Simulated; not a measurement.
# C4H13NSi: single points with varied inputs, part 2 of 2

Gaussian basis; the settings change from run to run. The steps go on from the part before.

### Step 9. BHLYP/aug-pcseg-2

Set apart from the defaults: atoms shaken by 0.15 Å, density fitting with def2-universal-jkfit, a grid of angular degree 47, D3(BJ) with three-body dispersion.

Input file in.yaml:

```yaml
crystal:
  periodic: [false, false, false]
  atoms:
    - {symbol: C, position_ang: [-1.269785, -0.721349, 1.776982]}
    - {symbol: C, position_ang: [-0.330645, 0.218934, 1.389991]}
    - {symbol: N, position_ang: [-0.322953, 0.293188, -0.183137]}
    - {symbol: Si, position_ang: [-0.813100, -1.063330, -1.046265]}
    - {symbol: C, position_ang: [0.603399, 1.490374, -0.777119]}
    - {symbol: C, position_ang: [1.955502, 0.951015, -0.869965]}
    - {symbol: H, position_ang: [-1.232475, -1.890552, 1.724025]}
    - {symbol: H, position_ang: [-2.254214, -0.459150, 1.830234]}
    - {symbol: H, position_ang: [-1.323044, -0.573858, 2.922799]}
    - {symbol: H, position_ang: [0.026812, 1.195019, 1.561089]}
    - {symbol: H, position_ang: [0.810022, -0.152952, 1.672121]}
    - {symbol: H, position_ang: [-0.894233, -0.629922, -2.847451]}
    - {symbol: H, position_ang: [-1.859683, -1.725724, -0.694245]}
    - {symbol: H, position_ang: [-0.124076, -2.872773, -1.140954]}
    - {symbol: H, position_ang: [0.192411, 2.424302, -0.328855]}
    - {symbol: H, position_ang: [0.050877, 1.227079, -2.138142]}
    - {symbol: H, position_ang: [2.495369, 1.943432, -1.521190]}
    - {symbol: H, position_ang: [2.098302, 0.241740, -1.167470]}
    - {symbol: H, position_ang: [2.581516, 0.743462, -0.018840]}
basis:
  gaussian: {orbitals: aug-pcseg-2, fitting: {mean_field: def2-universal-jkfit}, final_grid: {core_spheres: 20, valence_spheres: 16, degree: 47}}
hamiltonian: {xc: {name: BHLYP}, dispersion: d3bjatm}
output: {forces: true}
```

Command:

```console
$ dft run in.yaml --threads 4 --pin off --events-out ev --progress --plain --max-ram 11315MiB
```

The log of the run (excerpt; [...] marks lines left out):

```text
Functional definition: BHLYP
  name "BHLYP"
  cite "Becke, J. Chem. Phys. 98, 1372 (1993) doi:10.1063/1.464304"
  cite "Becke, Phys. Rev. A 38, 3098 (1988) doi:10.1103/PhysRevA.38.3098"
  cite "Lee, Yang & Parr, Phys. Rev. B 37, 785 (1988) doi:10.1103/PhysRevB.37.785"
[...]
739 factors; integrals over basis functions are off by at most 1.4e0 eV
[...]
mean field -13715.23602727 eV, -504.0256274813 hartree, gradient 6.6e-5 eV, S^2 0.000000; 0 other end points of the search recorded, 0 dependent functions left out
[...]
reference -13715.23630819 eV, -504.0256378048 hartree; 29, 29 occupied and 550, 550 virtual orbitals, 739 factors
Total energy: -13715.91329344 eV, -504.0505165541 hartree
Atom 0 at    -1.269785    -0.721349     1.776982 Å, force    -2.126005    -3.404937     7.199021 eV/Å
Atom 1 at    -0.330645     0.218934     1.389991 Å, force     8.056625    -0.538934    -5.914468 eV/Å
[...]
Atom 9 at     0.026812     1.195019     1.561089 Å, force    -2.164326     1.555572     1.712375 eV/Å
Atom 10 at     0.810022    -0.152952     1.672121 Å, force    -2.666371    -0.153048    -0.610788 eV/Å
Atom 11 at    -0.894233    -0.629922    -2.847451 Å, force     0.185404    -0.575281     3.159009 eV/Å
Atom 12 at    -1.859683    -1.725724    -0.694245 Å, force    -4.712493    -1.477382     1.603971 eV/Å
Atom 13 at    -0.124076    -2.872773    -1.140954 Å, force     0.049645     2.876736     0.185323 eV/Å
Atom 14 at     0.192411     2.424302    -0.328855 Å, force     1.277234    -0.915345    -0.636669 eV/Å
Atom 15 at     0.050877     1.227079    -2.138142 Å, force     1.838731     1.816124     3.926663 eV/Å
Atom 16 at     2.495369     1.943432    -1.521190 Å, force    -0.765873    -3.515968     1.785514 eV/Å
Atom 17 at     2.098302     0.241740    -1.167470 Å, force     3.232069   -23.929370   -12.406657 eV/Å
Atom 18 at     2.581516     0.743462    -0.018840 Å, force    -0.228029     1.434067     1.476799 eV/Å
Dipole moment:     0.065362     0.538271     0.610492 e Å
```

It took 11 s on 4 threads of AMD EPYC 9R45, shared host; peak memory 1.7 GiB.

Largest force 29.411 eV/Å, dipole 3.92 D.

### Step 10. PBE0/pcseg-2

Options: charge +1, multiplicity 2, density fitting with cc-pVTZ-jkfit.

Input file in.yaml:

```yaml
crystal:
  periodic: [false, false, false]
  atoms:
    - {symbol: C, position_ang: [-1.233025, -0.693671, 1.916677]}
    - {symbol: C, position_ang: [-0.174729, 0.131656, 1.214126]}
    - {symbol: N, position_ang: [-0.338300, 0.165711, -0.226609]}
    - {symbol: Si, position_ang: [-0.902334, -1.194276, -1.121490]}
    - {symbol: C, position_ang: [0.449276, 1.189405, -0.888934]}
    - {symbol: C, position_ang: [1.950061, 0.935435, -0.909295]}
    - {symbol: H, position_ang: [-1.186699, -1.747924, 1.627190]}
    - {symbol: H, position_ang: [-2.235346, -0.324675, 1.690173]}
    - {symbol: H, position_ang: [-1.083804, -0.649413, 2.997386]}
    - {symbol: H, position_ang: [-0.224405, 1.165200, 1.583194]}
    - {symbol: H, position_ang: [0.818533, -0.247613, 1.500985]}
    - {symbol: H, position_ang: [-0.854348, -0.794648, -2.551825]}
    - {symbol: H, position_ang: [-2.295836, -1.565631, -0.758368]}
    - {symbol: H, position_ang: [-0.079845, -2.432970, -0.952552]}
    - {symbol: H, position_ang: [0.249557, 2.149608, -0.393561]}
    - {symbol: H, position_ang: [0.088415, 1.292919, -1.915928]}
    - {symbol: H, position_ang: [2.470474, 1.750396, -1.419103]}
    - {symbol: H, position_ang: [2.179830, 0.005177, -1.435777]}
    - {symbol: H, position_ang: [2.360524, 0.861116, 0.100111]}
basis:
  gaussian: {orbitals: pcseg-2, fitting: {mean_field: cc-pVTZ-jkfit}}
total_charge: 1
magnetization: {spin_polarized: true, initial_magnetization: 1}
hamiltonian: {xc: {name: PBE0}}
```

Same command.

The log of the run:

```text
Functional definition: PBE0
  name "PBE0"
  cite "Adamo & Barone, J. Chem. Phys. 110, 6158 (1999) doi:10.1063/1.478522"
  cite "Perdew, Burke & Ernzerhof, Phys. Rev. Lett. 77, 3865 (1996) doi:10.1103/PhysRevLett.77.3865"
  parent pbe
  parameter a = 0.25
  parameter kappa = 0.804
  parameter beta = 0.06672455060314922
  exchange = (1 - a)*pbe_x(kappa = kappa, mu = beta*pi^2/3) + a*exact_x
  correlation = pbe_c(beta = beta)
906 factors; integrals over basis functions are off by at most 8.2e-1 eV
mean field evaluation 1: about -13686.2075 eV, gradient 7.1e1 eV
mean field evaluation 2: about -13616.8422 eV, gradient 1.3e2 eV
mean field evaluation 4: about -13710.4807 eV, gradient 1.8e1 eV
mean field evaluation 8: about -13711.9930 eV, gradient 2.1e-1 eV
mean field evaluation 16: about -13711.9904 eV, gradient 5.3e-4 eV
mean field -13711.99042568 eV, -503.9063538226 hartree, gradient 4.4e-6 eV, S^2 0.756013; 0 other end points of the search recorded, 0 dependent functions left out
reference -13711.99047315 eV, -503.9063555672 hartree; 29, 28 occupied and 337, 338 virtual orbitals, 906 factors
Total energy: -13711.99047315 eV, -503.9063555672 hartree
```

Run time: 4.8 s. Hardware: 4 threads of AMD EPYC 9R45, shared host; peak memory 1.1 GiB.

⟨S²⟩ 0.756.

### Step 11. The runs in one table

```tsv
level	charge	multiplicity	geometry	functions	energy (eV)	time
PBE0/def2-SVP	0	1	relaxed	153	-13710.841	0.95 s
B3LYP/def2-TZVPP	0	1	relaxed	379	-13732.273	35 s
PBEsol/def2-mTZVP	0	1	relaxed	156	-13677.362	0.6 s
SPW92/aug-pcseg-2	0	1	relaxed	579	-13645.136	2.6 s
B2PLYP/def2-mTZVP	-1	2	shaken	156	-13715.522	10 s
r2SCANh/def2-SVPD	0	3	shaken	228	-13728.375	20 s
B2GP-PLYP/def2-SVPD	0	1	relaxed	228	-13708.999	9 s
BHLYP/aug-pcseg-2	0	1	shaken	579	-13715.913	11 s
PBE0/pcseg-2	1	2	relaxed	366	-13711.990	4.8 s
```

### Step 12. Outcome

The summary covers parts 1 to 2.

```
                                         quantity                     value
                                             runs                         9
                                         quickest  PBEsol/def2-mTZVP, 0.6 s
                                          slowest    B3LYP/def2-TZVPP, 35 s
spread of total energies, same state and geometry                   87.1 eV
                  dipole, same state and geometry            1.17 to 1.18 D
```

In words: Run time spans a factor of 58, from PBEsol/def2-mTZVP to B3LYP/def2-TZVPP. The jobs differ in tasks and options as well as level. The totals spread over 87 eV; they can't be compared across methods or bases. At the PBE0-D4/def2-TZVP geometry and in the same state, the sound runs without point charges leave forces up to 0.73 eV/Å (B2GP-PLYP/def2-SVPD), against 29.4 eV/Å where the atoms were moved.
